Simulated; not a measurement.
## Ti2Rh under changes of volume

One of the cells (15.239 Å³/atom); the others are scaled copies at fixed shape and fractional positions:

```
Rh Ti
1.0
    -1.52600    1.52600    4.90797
     1.52600   -1.52600    4.90797
     1.52600    1.52600   -4.90797
Rh Ti
1 2
Cartesian
  0.0000 0.0000 0.0000
  0.0000 0.0000 3.3219
  0.0000 0.0000 6.4940
```

The cell comes from a database or a generator and needn't be the stable form of this composition.

- Program: an electronic-structure code
- Functional: PBEsol
- Potentials or basis: all-electron LAPW, scalar-relativistic
- Cutoff: 267 eV (chosen from the basis error)
- Basis error allowed: 0.001 eV/atom
- k mesh: 12 × 12 × 12
- Occupations: fermi-dirac, width 0.05 eV
- Spin: no spin polarisation

| volume (Å³/atom) | energy over the lowest point (meV/atom) | pressure (GPa) | largest force (eV/Å) |
| --- | --- | --- | --- |
| 14.324 | 11.63 | 7.3 | 0.218 |
| 14.629 | 1.97 | 3.0 | 0.133 |
| 14.934 | 0.00 | -0.8 | 0.057 |
| 15.239 | ? | ? | ? |
| 15.543 | 16.11 | -7.3 | 0.073 |
| 15.848 | 32.82 | -10.1 | 0.128 |
| 16.153 | 54.55 | -12.6 | 0.178 |

Problem. What does the run at 15.239 Å³/atom give?

Solution. Energy over the lowest point 4.95 meV/atom; pressure -4.3 GPa; largest force 0.011 eV/Å.

Worked out: A Birch-Murnaghan fit of order 3 (a polynomial in V^(-2/3)) to the other rows has its minimum at 14.86 Å³/atom with B0 = V·E''(V) = 182 GPa and B' = 4.3 at fixed shape and positions, which overstates the stiffness. It gives 4.98 meV/atom at 15.239 Å³/atom, against the run's 4.95, and -dE/dV = -4.3 GPa, against -4.3.

Energies are extrapolated to zero smearing.

Time and hardware: 7 timed runs behind this (PBEsol single point; inputs of 3 atoms) took 30 to 38 s of wall time each (median 34 s), on 2 threads of Intel Xeon Platinum 8375C (Ice Lake). Launch command: `dft run input.yaml --threads 2 --pin off --max-ram 8192MiB --backend cpu --events-out ev --progress --plain --runs-dir out`. The hosts were shared with other jobs. The program was a development build.
